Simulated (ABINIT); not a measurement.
# RuRh (P-6m2) in ABINIT: equation of state

Aim: energy against volume of RuRh in PBEsol, for its equilibrium volume and stiffness.

Program: ABINIT 10.8.3 (patched build). These are calculated values, not measurements. Logs are shortened: lines on timing, memory, paths and dates and some standing lists are left out, and cuts for length are marked. The log counts tension as positive stress, the text compression.

### Step 1. The crystal as given

Symmetry: P-6m2, No. 187, hexagonal system. Conventional cell: a = 2.709 Å, b = 2.709 Å, c = 4.298 Å, α = 90.00°, β = 90.00°, γ = 120.00°. Rh (site symmetry -6m2) has 6 Ru at 2.66 Å and 6 Rh at 2.71 Å as nearest neighbours. Ru (site symmetry -6m2) has 6 Rh at 2.66 Å and 6 Ru at 2.71 Å as nearest neighbours.

The cell comes from a database or a generator and needn't be the stable form of this composition.

### Step 2. Equation of state, PBEsol

Contents of run.abi:

```
# Datasets: one volume each
ndtset 7
getwfk -1
scalecart1 3*0.9795861087
scalecart2 3*0.9864848297
scalecart3 3*0.9932883884
scalecart4 3*1.0000000000
scalecart5 3*1.0066227096
scalecart6 3*1.0131594038
scalecart7 3*1.0196128224

# Pseudopotentials
pp_dirpath "./"
pseudos "Rh.upf, Ru.upf"

# Structure
acell 5.1200523478 5.1200523479 8.1227384918
rprim
     1.0000000000     0.0000000000     0.0000000000
    -0.5000000000     0.8660254038     0.0000000000
     0.0000000000     0.0000000000     1.0000000000
ntypat 2
znucl 45 44
natom 2
typat 1 2
xred
     0.6666666667     0.3333333333     0.0000000000
     0.0000000000     0.0000000000     0.5000000000

# Plane-wave basis
ecut 44.0

# k points
kptopt 1
ngkpt 11 11 6
nshiftk 1
shiftk 0.0 0.0 0.0

# Exchange and correlation
ixc -116133

# Bands and occupations
nband 21
occopt 3
tsmear 0.00183747

# SCF cycle
nstep 100
tolvrs 1.0e-10

# Output
iomode 3
prtwf 1
prtden 0
prteig 0
prtebands 0
enunit 1
```

Potentials or basis: PseudoDojo NC SR PBEsol v0.4.1 standard.

Launch:

```bash
$ abinit run.abi > log 2>&1
```

run.abo:

```text
.Version 10.8.3 of ABINIT
 DATASET    1 : space group P-6 m 2 (#187); Bravais hP (primitive hexag.)
================================================================================
 Values of the parameters that define the memory need for DATASET  1.
     intxc =       0    ionmov =       0      iscf =       7    lmnmax =       6
     lnmax =       6     mgfft =      48  mpssoang =       3    mqgrid =    3001
     natom =       2  nloc_mem =       1    nspden =       1   nspinor =       1
    nsppol =       1      nsym =      12    n1xccc =    2501    ntypat =       2
    occopt =       3   xclevel =       2
       mpw =        2443          nfft =       43200          nkpt =          64
================================================================================
================================================================================
[... 61 lines left out ...]
 DATASET    7 : space group P-6 m 2 (#187); Bravais hP (primitive hexag.)
================================================================================
 Values of the parameters that define the memory need for DATASET  7.
     intxc =       0    ionmov =       0      iscf =       7    lmnmax =       6
     lnmax =       6     mgfft =      50  mpssoang =       3    mqgrid =    3001
     natom =       2  nloc_mem =       1    nspden =       1   nspinor =       1
    nsppol =       1      nsym =      12    n1xccc =    2501    ntypat =       2
    occopt =       3   xclevel =       2
       mpw =        2749          nfft =       51200          nkpt =          64
================================================================================
================================================================================

--------------------------------------------------------------------------------
------------- Echo of variables that govern the present computation ------------
--------------------------------------------------------------------------------
 -outvars: echo values of preprocessed input variables --------
            acell      5.1200523478E+00  5.1200523479E+00  8.1227384918E+00 Bohr
              amu      1.02905500E+02  1.01070000E+02
             ecut      4.40000000E+01 Hartree
           enunit           1
           getwfk          -1
                       outvar_i_n : Printing only first  50 k-points.
              ixc     -116133
           jdtset        1    2    3    4    5    6    7
                       outvar_i_n : Printing only first  50 k-points.
         kptrlatt       11    0    0      0   11    0      0    0    6
          kptrlen1     4.77415307E+01
          kptrlen2     4.80777498E+01
          kptrlen3     4.84093310E+01
          kptrlen4     4.87364310E+01
          kptrlen5     4.90591982E+01
          kptrlen6     4.93777733E+01
          kptrlen7     4.96922899E+01
            natom           2
            nband          21
           ndtset           7
            ngfft1         30      30      48
            ngfft2         32      32      48
            ngfft3         32      32      50
            ngfft4         32      32      50
            ngfft5         32      32      50
            ngfft6         32      32      50
            ngfft7         32      32      50
             nkpt          64
            nstep         100
             nsym          12
           ntypat           2
                       prtocc : prtvol=0, do not print more k-points.
           occopt           3
           prtden           0
        prtebands           0
           prteig           0
            rprim1     9.7958610870E-01  0.0000000000E+00  0.0000000000E+00
                      -4.8979305435E-01  8.4834645534E-01  0.0000000000E+00
                       0.0000000000E+00  0.0000000000E+00  9.7958610870E-01
            rprim2     9.8648482970E-01  0.0000000000E+00  0.0000000000E+00
                      -4.9324241485E-01  8.5432092298E-01  0.0000000000E+00
                       0.0000000000E+00  0.0000000000E+00  9.8648482970E-01
            rprim3     9.9328838840E-01  0.0000000000E+00  0.0000000000E+00
                      -4.9664419420E-01  8.6021297765E-01  0.0000000000E+00
                       0.0000000000E+00  0.0000000000E+00  9.9328838840E-01
            rprim4     1.0000000000E+00  0.0000000000E+00  0.0000000000E+00
                      -5.0000000000E-01  8.6602540380E-01  0.0000000000E+00
                       0.0000000000E+00  0.0000000000E+00  1.0000000000E+00
            rprim5     1.0066227096E+00  0.0000000000E+00  0.0000000000E+00
                      -5.0331135480E-01  8.7176083856E-01  0.0000000000E+00
                       0.0000000000E+00  0.0000000000E+00  1.0066227096E+00
            rprim6     1.0131594038E+00  0.0000000000E+00  0.0000000000E+00
                      -5.0657970190E-01  8.7742178179E-01  0.0000000000E+00
                       0.0000000000E+00  0.0000000000E+00  1.0131594038E+00
            rprim7     1.0196128224E+00  0.0000000000E+00  0.0000000000E+00
                      -5.0980641120E-01  8.8301060624E-01  0.0000000000E+00
                       0.0000000000E+00  0.0000000000E+00  1.0196128224E+00
          spgroup         187
           tolvrs      1.00000000E-10
           tsmear      1.83747000E-03 Hartree
            typat      1  2
                       outvars : Printing only first  50 k-points.
           xangst1     1.3270526579E+00  7.6617420915E-01  0.0000000000E+00
                       1.3270527676E-10 -7.6617427262E-11  2.1053108390E+00
           xangst2     1.3363984070E+00  7.7156997993E-01  0.0000000000E+00
                       1.3363980229E-10 -7.7156918724E-11  2.1201374601E+00
           xangst3     1.3456152391E+00  7.7689132041E-01  0.0000000000E+00
                       1.3456153503E-10 -7.7689310981E-11  2.1347595599E+00
           xangst4     1.3547075098E+00  7.8214074531E-01  0.0000000000E+00
                       1.3547076217E-10 -7.8214081010E-11  2.1491840485E+00
           xangst5     1.3636793442E+00  7.8732063633E-01  0.0000000000E+00
                       1.3636759243E-10 -7.8732157565E-11  2.1634174704E+00
           xangst6     1.3725346529E+00  7.9243325120E-01  0.0000000000E+00
                       1.3725347663E-10 -7.9243507640E-11  2.1774660293E+00
           xangst7     1.3812771475E+00  7.9748073284E-01  0.0000000000E+00
                       1.3812736835E-10 -7.9748168428E-11  2.1913356136E+00
            xcart1     2.5077660781E+00  1.4478594200E+00  0.0000000000E+00
                       2.5077662854E-10 -1.4478595400E-10  3.9784608956E+00
            xcart2     2.5254269844E+00  1.4580559490E+00  0.0000000000E+00
                       2.5254262586E-10 -1.4580544511E-10  4.0064791489E+00
            xcart3     2.5428442728E+00  1.4681118252E+00  0.0000000000E+00
                       2.5428444829E-10 -1.4681152066E-10  4.0341109130E+00
            xcart4     2.5600261741E+00  1.4780318005E+00  0.0000000000E+00
                       2.5600263857E-10 -1.4780319230E-10  4.0613692459E+00
            xcart5     2.5769804841E+00  1.4878203759E+00  0.0000000000E+00
                       2.5769740213E-10 -1.4878221510E-10  4.0882665150E+00
            xcart6     2.5937145923E+00  1.4974818178E+00  0.0000000000E+00
                       2.5937148067E-10 -1.4974852670E-10  4.1148144438E+00
            xcart7     2.6102355128E+00  1.5070201757E+00  0.0000000000E+00
                       2.6102289667E-10 -1.5070219737E-10  4.1410241596E+00
             xred      6.6666666670E-01  3.3333333330E-01  0.0000000000E+00
                       3.3333336091E-11 -3.3333336091E-11  5.0000000000E-01
            znucl       45.00000   44.00000

================================================================================

 chkinp: Checking input parameters for consistency, jdtset=   1.

 chkinp: Checking input parameters for consistency, jdtset=   2.

 chkinp: Checking input parameters for consistency, jdtset=   3.

 chkinp: Checking input parameters for consistency, jdtset=   4.
[... 18 lines left out ...]
 Real(R)+Recip(G) space primitive vectors, cartesian coordinates (Bohr,Bohr^-1):
 R(1)=  5.0155322  0.0000000  0.0000000  G(1)=  0.1993806  0.1151125  0.0000000
 R(2)= -2.5077661  4.3435783  0.0000000  G(2)=  0.0000000  0.2302249  0.0000000
 R(3)=  0.0000000  0.0000000  7.9569218  G(3)=  0.0000000  0.0000000  0.1256767
 Unit cell volume ucvol=  1.7334438E+02 bohr^3
 Angles (23,13,12)=  9.00000000E+01  9.00000000E+01  1.20000000E+02 degrees

 getcut: wavevector=  0.0000  0.0000  0.0000  ngfft=  30  30  48
         ecut(hartree)=     44.000   => boxcut(ratio)=   2.00463

--- Pseudopotential description ------------------------------------------------
- pspini: atom type   1  psp file is ./Rh.upf
12 -116133 2 -1 1568                          pspcod,pspxc,lmax,lloc,mmax
     nproj     2     2     2

- pspini: atom type   2  psp file is ./Ru.upf
12 -116133 2 -1 1584                          pspcod,pspxc,lmax,lloc,mmax
     nproj     2     2     2

   1.37794493E+03                                ecore*ucvol(ha*bohr**3)
--------------------------------------------------------------------------------

================================================================================

--- !BeginCycle
iteration_state: {dtset: 1, }
solver: {iscf: 7, nstep: 100, nline: 4, wfoptalg: 0, }
tolerances: {tolvrs: 1.00E-10, }
...

     iter   Etot(hartree)      deltaE(h)  residm     vres2
 ETOT  1  -218.05026118930    -2.181E+02 5.706E-01 2.425E+02
 ETOT  2  -218.01368010158     3.658E-02 2.516E-02 1.544E+03
 ETOT  3  -218.01106359156     2.617E-03 1.382E-02 1.827E+03
 ETOT  4  -218.23701592415    -2.260E-01 4.805E-03 8.093E-02
 ETOT  5  -218.23701842445    -2.500E-06 2.575E-03 2.224E-01
 ETOT  6  -218.23704529670    -2.687E-05 1.299E-03 9.714E-04
 ETOT  7  -218.23704543469    -1.380E-07 1.704E-03 5.767E-05
 ETOT  8  -218.23704543906    -4.372E-09 1.170E-03 1.100E-05
 ETOT  9  -218.23704544032    -1.265E-09 1.322E-03 2.664E-07
 ETOT 10  -218.23704544035    -2.646E-11 7.588E-04 1.052E-08
 ETOT 11  -218.23704544035    -1.478E-12 7.676E-04 1.683E-10
[... 982 lines left out ...]
 Cartesian components of stress tensor (hartree/bohr^3)
  sigma(1 1)=  6.77255192E-04  sigma(3 2)=  0.00000000E+00
  sigma(2 2)=  6.77255189E-04  sigma(3 1)=  0.00000000E+00
  sigma(3 3)=  7.11812669E-04  sigma(2 1)=  4.14278846E-13

-Cartesian components of stress tensor (GPa)         [Pressure= -2.0264E+01 GPa]
- sigma(1 1)=  1.99255357E+01  sigma(3 2)=  0.00000000E+00
- sigma(2 2)=  1.99255356E+01  sigma(3 1)=  0.00000000E+00
- sigma(3 3)=  2.09422518E+01  sigma(2 1)=  1.21885044E-08

== END DATASET(S) ==============================================================
================================================================================

 -outvars: echo values of variables after computation  --------
            acell      5.1200523478E+00  5.1200523479E+00  8.1227384918E+00 Bohr
           etotal1    -2.1823704544E+02
           etotal2    -2.1823854472E+02
           etotal3    -2.1823909756E+02
           etotal4    -2.1823881207E+02
           etotal5    -2.1823778438E+02
           etotal6    -2.1823610026E+02
           etotal7    -2.1823383597E+02
            fcart1    -0.0000000000E+00  2.5391679792E-25 -0.0000000000E+00
                      -0.0000000000E+00 -2.5391679792E-25 -0.0000000000E+00
            fcart2     1.0918029806E-25 -6.3035274469E-26 -0.0000000000E+00
                      -1.0918029806E-25  6.3035274469E-26 -0.0000000000E+00
            fcart3    -2.1178215687E-28  2.5029177736E-25 -0.0000000000E+00
                       2.1178215687E-28 -2.5029177736E-25 -0.0000000000E+00
            fcart4    -0.0000000000E+00  2.4873336800E-25 -0.0000000000E+00
                      -0.0000000000E+00 -2.4873336800E-25 -0.0000000000E+00
            fcart5    -0.0000000000E+00 -2.4709691688E-25 -0.0000000000E+00
                      -0.0000000000E+00  2.4709691688E-25 -0.0000000000E+00
            fcart6    -0.0000000000E+00  2.4550269886E-25 -0.0000000000E+00
                      -0.0000000000E+00 -2.4550269886E-25 -0.0000000000E+00
            fcart7     1.0563294750E-25 -6.0987210668E-26 -0.0000000000E+00
                      -1.0563294750E-25  6.0987210668E-26 -0.0000000000E+00
            rprim1     9.7958610870E-01  0.0000000000E+00  0.0000000000E+00
[... 30 lines left out ...]
           strten6     5.3264339067E-04  5.3264338782E-04  5.5815681113E-04
                       0.0000000000E+00  0.0000000000E+00  4.2844845805E-13
           strten7     6.7725519226E-04  6.7725518950E-04  7.1181266904E-04
                       0.0000000000E+00  0.0000000000E+00  4.1427884559E-13
           xangst1     1.3270526579E+00  7.6617420915E-01  0.0000000000E+00
                       1.3270527676E-10 -7.6617427262E-11  2.1053108390E+00
           xangst2     1.3363984070E+00  7.7156997993E-01  0.0000000000E+00
                       1.3363980229E-10 -7.7156918724E-11  2.1201374601E+00
           xangst3     1.3456152391E+00  7.7689132041E-01  0.0000000000E+00
                       1.3456153503E-10 -7.7689310981E-11  2.1347595599E+00
           xangst4     1.3547075098E+00  7.8214074531E-01  0.0000000000E+00
                       1.3547076217E-10 -7.8214081010E-11  2.1491840485E+00
           xangst5     1.3636793442E+00  7.8732063633E-01  0.0000000000E+00
                       1.3636759243E-10 -7.8732157565E-11  2.1634174704E+00
           xangst6     1.3725346529E+00  7.9243325120E-01  0.0000000000E+00
                       1.3725347663E-10 -7.9243507640E-11  2.1774660293E+00
           xangst7     1.3812771475E+00  7.9748073284E-01  0.0000000000E+00
                       1.3812736835E-10 -7.9748168428E-11  2.1913356136E+00
             xred      6.6666666670E-01  3.3333333330E-01  0.0000000000E+00
                       3.3333336091E-11 -3.3333336091E-11  5.0000000000E-01
 Calculation completed.
```

Wall time 10 min (1 thread of Arm Neoverse V2, shared host); peak memory 0.15 GiB.

Results:

```yaml
Equilibrium_volume: 13.43 Å³/atom
Bulk_modulus_at_fixed_shape_and_positions: 323 GPa
Pressure_derivative_of_the_bulk_modulus: 5.0
```

Energy against volume, from the lowest point:
```
volume (Å³/atom)  energy (meV/atom)
          12.843              27.92
          13.117               7.52
          13.390               0.00
          13.663               3.88
          13.937              17.87
          14.210              40.78
          14.483              71.59
```

Caveat: pressures at fixed basis lie under the slope of the energies; the cell was scaled at fixed shape and fractional positions, which overstates the stiffness of a crystal with free parameters, most of all of layers and chains.
